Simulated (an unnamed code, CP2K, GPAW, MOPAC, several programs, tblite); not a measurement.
# CaZn2P2 from cheap methods to r2SCAN, part 2 of 2

Aim: run CaZn2P2 through methods of unlike cost and see what each gets, and at what price.

Several programs; a static lattice, no spin polarisation.

### 6 GLLB-SC (model potential, GPAW 26.7.0)

GLLB-SC adds a derivative discontinuity to the Kohn-Sham gap; it has no energy to relax with.

Input file run.py:

```python
import json
from ase import Atoms
from gpaw import GPAW, PW, FermiDirac

atoms = Atoms(['Ca', 'Zn', 'Zn', 'P', 'P'],
              cell=[[4.01374949, 0.0, 0.0], [-2.00687474, 3.47600902, 0.0], [0.0, 0.0, 6.81128984]],
              scaled_positions=[[0.0, 0.0, 0.0], [0.333333333, 0.666666667, 0.633139805], [0.666666667, 0.333333333, 0.366860195], [0.333333333, 0.666666667, 0.263421445], [0.666666667, 0.333333333, 0.736578555]],
              pbc=True)
calc = GPAW(mode=PW(400), xc='GLLBSC', kpts={'size': (6, 6, 4), 'gamma': True},
            occupations=FermiDirac(0.02), maxiter=100, legacy_gpaw=True, txt='gpaw.txt')
atoms.calc = calc
res = {'energy': atoms.get_potential_energy(force_consistent=True)}
res['electrons'] = calc.get_number_of_electrons()
res['k'] = calc.get_ibz_k_points().tolist()
res['levels'] = [calc.get_eigenvalues(kpt=i).tolist() for i in range(len(res['k']))]
points = [[0.0, 0.0, 0.0], [0.5, 0.0, 0.0], [0.333333, 0.333333, 0.0], [0.0, 0.0, 0.5], [0.5, 0.0, 0.5], [0.333333, 0.333333, 0.5], [0.0, 0.5, 0.0]]
bands = calc.fixed_density(kpts=points, symmetry='off', nbands=round(res['electrons']) // 2 + 6, convergence={'bands': -2}, txt='bands.txt')
res['points'] = [bands.get_eigenvalues(kpt=i).tolist() for i in range(len(points))]
homo, lumo = bands.get_homo_lumo()
potential = calc.hamiltonian.xc.response.calculate_discontinuity_potential(homo, lumo)
res['discontinuity'] = bands.hamiltonian.xc.response.calculate_discontinuity(potential)
json.dump(res, open('results.json', 'w'))
print('free energy (eV):', round(res['energy'], 5))
```

Command:

```bash
python run.py
```

The log of the run (excerpt; [...] marks lines left out):

```text
[...]
  mode: {ecut: 400.0,
[...]
    cutoffs:
[...]
  Cutoff energy: 400.000 eV
[...]
  Total Charge: 0.000000
[...]
Number of atoms: 5
[...]
Number of bands in calculation: 31
Number of valence electrons: 44
[...]
iter:   1   -21.400915
[...]
iter:  15   -19.993337c  -7.53c -4.37c
Converged after 15 iterations.
Dipole moment: (0.000000, 0.000000, -0.000000) |e|*Ang
Energy contributions relative to reference atoms: (reference = -134704.212503)
Kinetic:        +96.052819
Potential:      -81.864619
External:        +0.000000
XC:             -33.784860
Entropy (-ST):   -0.000000
Local:           -0.396677
SIC:             +0.000000
--------------------------
Free energy:    -19.993337
Extrapolated:   -19.993337
GLLBSC response reference energy: 5.36449 eV (from HOMO)
[...]
 Kpt  Band  Eigenvalues  Occupancy
  0    20      5.36510    2.00000
  0    21      5.36510    2.00000
  0    22      6.52625    0.00000
  0    23      7.58479    0.00000
  1    20      5.11317    2.00000
  1    21      5.11317    2.00000
  1    22      6.57698    0.00000
  1    23      7.94696    0.00000
Fermi level: 6.11668
Gap: 1.154 eV
Transition (v -> c):
  (s=0, k=0, n=21, [0.00, 0.00, 0.00]) -> (s=0, k=33, n=22, [0.50, 0.00, 0.00])
Direct/indirect transitions are different
Direct gap: 1.161 eV
Transition at: (s=0, k=0, n=21, [0.00, 0.00, 0.00])
free energy (eV): -19.99334
```

Kohn-Sham gap 1.15 eV; with the derivative discontinuity of 0.48 eV the gap is 1.63 eV.

### 7 PBE (plane waves, the unnamed code)

Input file input.yaml:

```yaml
crystal:
  lattice:
    - [4.0137494887, 0.0, 0.0]
    - [-2.0068747443, 3.4760090216, 0.0]
    - [0.0, 0.0, 6.8112898408]
  atoms:
    - { symbol: Ca, position: [0.0, 0.0, 0.0] }
    - { symbol: Zn, position: [0.3333333333, 0.6666666667, 0.6331398055] }
    - { symbol: Zn, position: [0.6666666667, 0.3333333333, 0.3668601945] }
    - { symbol: P, position: [0.3333333333, 0.6666666667, 0.2634214445] }
    - { symbol: P, position: [0.6666666667, 0.3333333333, 0.7365785555] }
kpoints:
  mp_grid: { grid: [12, 12, 4] }
  band_path:
    path:
      - [0.0, 0.0, 0.0]
      - [0.5, 0.0, 0.0]
      - [0.3333333333, 0.3333333333, 0.0]
      - [0.0, 0.0, 0.5]
      - [0.5, 0.0, 0.5]
      - [0.3333333333, 0.3333333333, 0.5]
      - [0.0, 0.5, 0.0]
    npoints: 1
hamiltonian:
  xc: pbe
scf:
  occupations: { method: fixed }
  n_extra_bands: 5
output:
  forces: true
  stress: true
  eigenvalues: true
```

Command:

```bash
dft run input.yaml --threads 2 --pin off --max-ram 3686MiB --backend cpu --events-out ev --progress --plain --runs-dir out
```

The log of the run (excerpt; [...] marks lines left out):

```text
Warning: RAYON_NUM_THREADS=2 ignored (pool sized by the plan → 2); use --threads N
scf.n_extra_bands = 5 over 22 filled bands (N_el = 44.0): the run solves 27 bands
[...]
Pseudopotentials: kind: paw
Pseudopotential: Ca, paw, valence charge 10, recommended cutoff 420 eV (normal), Ca.paw
Pseudopotential: Zn, paw, valence charge 12, recommended cutoff 420 eV (normal), Zn.paw
Pseudopotential: P, paw, valence charge 5, recommended cutoff 420 eV (normal), P.paw
Functional definition: PBE
[...]
Crystal: 5 atoms, lattice volume = 95.030 Å³
Basis set: ecut = 420 eV, 1859 PW (Γ), exchange–correlation on 54×54×96 points (8 copies of the dense FFT grid, shifted against one another)
Bands: 27, of which v1, the nominal top of the filled ones, is band 22 counted from 1 (21 counted from 0)
Symmetry: 12 space group operations
Space group: P-3m1 (ITA 164), of the structure as read, at distance tolerance 4.6e-5 Å
[...]
SCF iter   8: F=-9969.870000 eV  HF=-9969.870000 eV  |F-HF|=2.18e-9  |Δ(HF+E_count)|=   1.13e-7  Δρ=3.16e-6  dr2=1.95e-8  ethr=2.27e-10  ⟨swp⟩=14.0  Hψ=12242  notcnv=0
[...]
NSCF: frozen V_eff on 7 k-points
SCF converged after 8 iterations
Free energy (F): -9969.870000 eV
[...]
E sigma→0 (E₀):  -9969.870000 eV
Fermi energy:    8.559890 eV
[...]
--- Forces (eV/Å), atoms counted from 1 ---
  atom   1  Ca    -0.00000000     0.00000000     0.00000000
  atom   2  Zn     0.00000000     0.00000000     0.02875071
  atom   3  Zn    -0.00000000     0.00000000    -0.02875071
  atom   4  P      0.00000000     0.00000000    -0.14774647
  atom   5  P     -0.00000000    -0.00000000     0.14774647
[...]
--- Stress (GPa, compression-positive) ---
        1.520139       0.000000      -0.000000
       -0.000000       1.520139      -0.000000
       -0.000000      -0.000000       1.273838
  P = ⅓ Tr σ = 1.4380 GPa (14.380 kbar)
--- Band table (eV; the first three rows and the last of 69) ---
[... band rows left out ...]
[...]
```

It took 6.1 s on 2 threads of Arm Neoverse V2, shared host; peak memory 0.43 GiB.

Gap 0.84 eV; pressure 1.4 GPa.

An earlier relaxation at this level, not shown, gives 19.35 Å³ an atom.

Further single points at scaled volumes (its own cell, shape and fractional coordinates held; logs not shown):

```csv
volume (Å³/atom),"energy (meV/atom, from the lowest)"
18.19,17.3
18.77,4.1
19.35,0.0
19.93,3.7
20.51,13.9
```

A third-order Birch-Murnaghan fit gives V₀ = 19.35 Å³ an atom and B₀ = 71 GPa, with shape and fractional coordinates held.

### 8 r2SCAN (plane waves, the unnamed code)

Changes to input.yaml since step 7:

```diff
@@ -24,3 +24,3 @@
 hamiltonian:
-  xc: pbe
+  xc: r2scan
 scf:
```

Command:

```bash
dft run input.yaml --threads 2 --pin off --max-ram 3686MiB --backend cpu --events-out ev --progress --plain --runs-dir out
```

The log of the run (excerpt; [...] marks lines left out):

```text
Warning: RAYON_NUM_THREADS=2 ignored (pool sized by the plan → 2); use --threads N
scf.n_extra_bands = 5 over 22 filled bands (N_el = 44.0): the run solves 27 bands
[...]
[... 1 set-up line as earlier in the session ...]
Pseudopotential: Ca, paw, valence charge 10, recommended cutoff 500 eV (meta_gga), Ca.paw
Pseudopotential: Zn, paw, valence charge 12, recommended cutoff 500 eV (meta_gga), Zn.paw
Pseudopotential: P, paw, valence charge 5, recommended cutoff 500 eV (meta_gga), P.paw
Functional definition: r2SCAN
[...]
Crystal: 5 atoms, lattice volume = 95.030 Å³
Basis set: ecut = 500 eV, 2431 PW (Γ), exchange–correlation on 120×120×200 points (64 copies of the dense FFT grid, shifted against one another)
Bands: 27, of which v1, the nominal top of the filled ones, is band 22 counted from 1 (21 counted from 0)
[... 2 set-up lines as earlier in the session ...]
[...]
SCF iter   8: F=-9995.579192 eV  HF=-9995.579192 eV  |F-HF|=3.33e-10  |Δ(HF+E_count)|=   4.99e-8  Δρ=2.93e-6  dr2=1.03e-8  dr2_τ=1.86e-10  ethr=2.27e-10  ⟨swp⟩=14.2  Hψ=12673  notcnv=0
[...]
NSCF: frozen V_eff on 7 k-points
SCF converged after 8 iterations
Free energy (F): -9995.579192 eV
[...]
E sigma→0 (E₀):  -9995.579192 eV
Fermi energy:    8.413413 eV
[...]
--- Forces (eV/Å), atoms counted from 1 ---
  atom   1  Ca     0.00000000    -0.00000000     0.00000000
  atom   2  Zn     0.00000000     0.00000000     0.00304915
  atom   3  Zn     0.00000000     0.00000000    -0.00304915
  atom   4  P      0.00000000     0.00000000     0.00450908
  atom   5  P     -0.00000000    -0.00000000    -0.00450908
[...]
--- Stress (GPa, compression-positive) ---
       -0.036782      -0.000000      -0.000000
       -0.000000      -0.036782      -0.000000
       -0.000000      -0.000000       0.022013
  P = ⅓ Tr σ = -0.0172 GPa (-0.172 kbar)
--- Band table (eV; the first three rows and the last of 69) ---
[... band rows left out ...]
[...]
```

Wall time 16 s (2 threads of Arm Neoverse V2, shared host); peak memory 0.66 GiB.

Gap 1.12 eV; pressure 0.0 GPa.

An earlier relaxation at this level, not shown, gives 19.01 Å³ an atom.

Further single points at scaled volumes (its own cell, shape and fractional coordinates held; logs not shown):

```csv
volume (Å³/atom),"energy (meV/atom, from the lowest)"
17.87,18.5
18.44,4.4
19.01,0.0
19.58,4.0
20.15,15.0
```

A third-order Birch-Murnaghan fit gives V₀ = 19.01 Å³ an atom and B₀ = 78 GPa, with shape and fractional coordinates held.

### 9 Cost against accuracy

Run the same way but not shown above: PM7, PBE/DZVP, coarse PBE.

Gap and time are those of the single point on the reference cell; the volume comes from each method's relaxation, or else from its energy curve; the modulus is at fixed shape. Times are rough (shared host). GLLB-SC's gap includes its derivative discontinuity.

```csv
method,kind,gap (eV),volume (Å³/atom),B₀ (GPa),atoms computed,CPU time
PM6,semi-empirical,5.89,–,–,90,–
PM7,semi-empirical,4.11,–,–,90,–
GFN1-xTB (tblite),tight binding,0.05,–,–,90,–
GFN2-xTB (tblite),tight binding,0.82,20.16,46,90,–
PBE/DZVP,small basis,0.84,19.64,70,5,–
PBE/SZV,small basis,1.76,21.25,71,5,–
coarse PBE,low cutoff and mesh,0.86,–,–,5,1.9 s
GLLB-SC,model potential,1.63,–,–,5,–
PBE,plane waves,0.84,19.35,71,5,12 s
r2SCAN,plane waves,1.12,19.01,78,5,32 s
```

### 10 Outcome

What follows sums up all 2 parts.

| quantity | value |
| --- | --- |
| r2SCAN | gap 1.12 eV, 19.01 Å³/atom, B₀ 78 GPa |
| gap: nearest and farthest of the other methods | PBE/DZVP, coarse PBE (about 0.27 eV off); PM6 (+4.77 eV) |
| volume: nearest and farthest of the other methods | PBE/DZVP (+3.3 %), PBE/SZV (+11.8 %) |
| bulk modulus: nearest and farthest of the other methods | PBE/SZV (-9 %), GFN2-xTB (tblite) (-41 %) |

In words: For the gap (full PBE left aside), PBE/DZVP, coarse PBE tie for nearest to r2SCAN; PM6 is farthest. For the volume, of the 3 methods compared (full PBE left aside), PBE/DZVP comes nearest to r2SCAN and PBE/SZV is farthest. Among the 3 methods compared for the bulk modulus (full PBE left aside), PBE/SZV is nearest to r2SCAN and GFN2-xTB (tblite) farthest. A minimal basis or a coarse cutoff and mesh shifts results by its own error, so closeness to r2SCAN can be chance. Cluster runs see only the k-points that fold onto the zone centre, so their gaps can miss the band edges. GLLB-SC is compared with its derivative discontinuity added. No volume is given for PM6, PM7, GFN1-xTB (tblite), coarse PBE, which can hide a larger miss. r2SCAN is a yardstick, not the truth: it usually gives gaps below the measured ones.
